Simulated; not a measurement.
# Molecular dynamics of Al4Ag3P8Se24, charge -1

Input file:

```yaml
crystal:
  lattice:
    - [1.151419, 5.570318, 7.092436]
    - [1.151419, -5.570318, 7.092436]
    - [12.854832, 0.0, 0.0]
  atoms:
    - { symbol: Al, position: [0.83453305, 0.18188485, 0.27031364] }
    - { symbol: Ag, position: [0.15828785, 0.79650546, 0.26239034] }
    - { symbol: P, position: [0.4381621, 0.43967937, 0.2778082] }
    - { symbol: P, position: [0.09017377, 0.0782979, 0.97749517] }
    - { symbol: Se, position: [0.22313078, 0.53147727, 0.16401388] }
    - { symbol: Se, position: [0.54933598, 0.21469153, 0.23849778] }
    - { symbol: Se, position: [0.30490023, 0.92538683, 0.0424067] }
    - { symbol: Se, position: [0.95379341, 0.27698483, 0.1059143] }
    - { symbol: Se, position: [0.34851805, 0.41226898, 0.91315403] }
    - { symbol: Se, position: [0.07692143, 0.18946336, 0.31874647] }
    - { symbol: Al, position: [0.84460377, 0.14793495, 0.73541106] }
    - { symbol: P, position: [0.41227195, 0.41400034, 0.73338887] }
    - { symbol: P, position: [0.09692843, 0.09906162, 0.47942349] }
    - { symbol: Se, position: [0.2208936, 0.53387429, 0.65287067] }
    - { symbol: Se, position: [0.52943019, 0.17601028, 0.71120486] }
    - { symbol: Se, position: [0.30028368, 0.95937789, 0.54694614] }
    - { symbol: Se, position: [0.99731059, 0.28051123, 0.57782145] }
    - { symbol: Se, position: [0.34976754, 0.43140682, 0.441758] }
    - { symbol: Se, position: [0.09044229, 0.17464402, 0.82074395] }
    - { symbol: Al, position: [0.36242233, 0.68839633, 0.49333099] }
    - { symbol: Ag, position: [0.69215548, 0.28586046, 0.55225618] }
    - { symbol: P, position: [0.92844611, 0.92945925, 0.51405779] }
    - { symbol: P, position: [0.61153974, 0.61899474, 0.20669665] }
    - { symbol: Se, position: [0.71749336, 0.04352896, 0.42566005] }
    - { symbol: Se, position: [0.04917449, 0.70131831, 0.46665472] }
    - { symbol: Se, position: [0.82188554, 0.46270792, 0.25961793] }
    - { symbol: Se, position: [0.47931452, 0.79733713, 0.30999452] }
    - { symbol: Se, position: [0.85261253, 0.92616431, 0.17726367] }
    - { symbol: Se, position: [0.62890001, 0.60971196, 0.54167858] }
    - { symbol: Al, position: [0.32903957, 0.65652155, -0.00763331] }
    - { symbol: Ag, position: [0.6574312, 0.29144933, 0.0494893] }
    - { symbol: P, position: [0.94203493, 0.91799181, 0.00625375] }
    - { symbol: P, position: [0.56138245, 0.57933229, 0.71135814] }
    - { symbol: Se, position: [0.73814899, 0.05313011, 0.9214952] }
    - { symbol: Se, position: [0.04307913, 0.71390495, 0.93431358] }
    - { symbol: Se, position: [0.75538026, 0.43514637, 0.7905463] }
    - { symbol: Se, position: [0.43880508, 0.75978174, 0.7993901] }
    - { symbol: Se, position: [0.86086633, 0.90107276, 0.6860196] }
    - { symbol: Se, position: [0.61606024, 0.62788767, 0.03699667] }
total_charge: -1
basis:
  ecutwfc: 420.0
kpoints:
  mp_grid: { grid: [1, 1, 1] }
hamiltonian:
  xc: lda
scf:
  occupations: { method: fermi_dirac, width: 0.05 }
  lower_state_search: "off"
md:
  timestep: 2
  n_steps: 400
  ensemble: nvt_langevin
  temperature: 910.0
  initial_velocities: maxwell_boltzmann
  seed: 486103
  friction: 0.005
```

Run as:

```bash
$ dft run input.yaml --threads 4 --pin off --max-ram 10240MiB --backend cpu --events-out ev --progress --plain --runs-dir out
```

It goes on from the last frame of an earlier run, with new velocities.

Output, in part (step lines):

```
md step     0: t =     0.00 fs  T =   886.7 K  F+E_penalty+E_count = -159431.45542068 eV  E_kin = 4.469811 eV  (11 SCF iters)
md step     1: t =     2.00 fs  T =   874.1 K  F+E_penalty+E_count = -159431.48134400 eV  E_kin = 4.406294 eV  (8 SCF iters)
md step     2: t =     4.00 fs  T =   884.6 K  F+E_penalty+E_count = -159431.51524335 eV  E_kin = 4.459526 eV  (8 SCF iters)
md step     3: t =     6.00 fs  T =   909.9 K  F+E_penalty+E_count = -159431.54234204 eV  E_kin = 4.587146 eV  (8 SCF iters)
md step     4: t =     8.00 fs  T =   916.3 K  F+E_penalty+E_count = -159431.55635161 eV  E_kin = 4.619373 eV  (8 SCF iters)
md step     5: t =    10.00 fs  T =   916.2 K  F+E_penalty+E_count = -159431.55612416 eV  E_kin = 4.618543 eV  (5 SCF iters)
md step     6: t =    12.00 fs  T =   880.9 K  F+E_penalty+E_count = -159431.54142090 eV  E_kin = 4.440734 eV  (6 SCF iters)
md step     7: t =    14.00 fs  T =   855.0 K  F+E_penalty+E_count = -159431.51737668 eV  E_kin = 4.310300 eV  (5 SCF iters)
[... lines left out ...]
```

The steps, from the saved trajectory:

```csv
time (fs),T (K),potential energy less start (eV)
0,887,0.000
26,789,0.005
52,765,-0.148
78,575,0.714
104,782,-0.172
130,904,-0.427
156,740,-0.089
182,774,-0.094
208,790,-0.318
234,889,-1.057
260,846,-1.316
286,686,-0.675
312,722,-0.294
338,787,-0.657
364,767,-0.807
390,841,-0.656
416,839,-0.502
442,845,-0.226
468,818,-0.592
494,700,0.493
520,787,0.357
546,932,-0.608
572,888,-0.632
598,869,-0.062
624,740,0.808
650,820,0.542
676,789,0.329
702,732,0.964
728,1022,0.044
754,699,1.472
780,687,1.671
```

The run went to its last step. The mean temperature of the second half is 13 % below the set value. A run of 0.8 ps of so small a system gives no equilibrium averages. Limits of this set-up: coarse k mesh, no spin, though dangling bonds at a vacancy may carry it, a small cell, in which the defect meets its images, charged cell in a uniform background, uncorrected.

Mean squared displacements from the first frame to the last, about the centre of mass: Al 0.35 Å², Ag 3.67 Å², P 0.20 Å², Se 0.45 Å².

Last frame:

```xyz
39
Lattice="1.1514 5.5703 7.0924 1.1514 -5.5703 7.0924 12.8548 0.0000 0.0000" Properties=species:S:1:pos:R:3
Al 4.541 3.978 7.218
Ag 3.673 -3.180 7.636
P 4.756 0.130 5.911
P 12.794 0.107 1.258
Se 3.204 -1.722 5.554
Se 3.838 1.651 4.673
Se 1.767 -3.490 9.298
Se 2.510 3.896 8.722
Se 13.239 0.509 5.975
Se 4.670 -0.508 2.158
Al 11.197 3.485 7.220
P 11.022 0.091 6.002
P 6.656 -0.318 1.050
Se 9.996 -1.791 5.400
Se 10.591 2.156 5.051
Se 8.931 -4.038 8.416
Se 8.921 3.507 8.748
Se 7.011 -0.391 5.477
Se 10.456 0.038 1.330
Al 7.783 -2.189 7.031
Ag 7.887 1.946 4.882
P 8.735 -0.205 12.811
P 4.503 -0.060 8.005
Se 6.048 3.453 5.210
Se 6.834 -3.793 5.404
Se 5.234 2.109 8.872
Se 5.683 -1.887 8.561
Se 4.860 0.422 13.008
Se 8.918 -0.846 9.019
Al 1.539 -1.261 7.239
Ag 0.762 2.186 8.597
P 2.606 0.341 13.202
P 10.767 -0.177 8.232
Se 13.060 4.256 5.461
Se 13.661 -3.403 5.133
Se 11.284 1.650 9.272
Se 12.398 -2.022 8.504
Se 10.787 -0.051 12.058
Se 2.607 -0.127 9.118
```

Run time: 13 min on 4 threads of AMD EPYC 9R45 96-Core Processor (Zen 5), with other jobs on the host, peak memory 1.3 GiB.
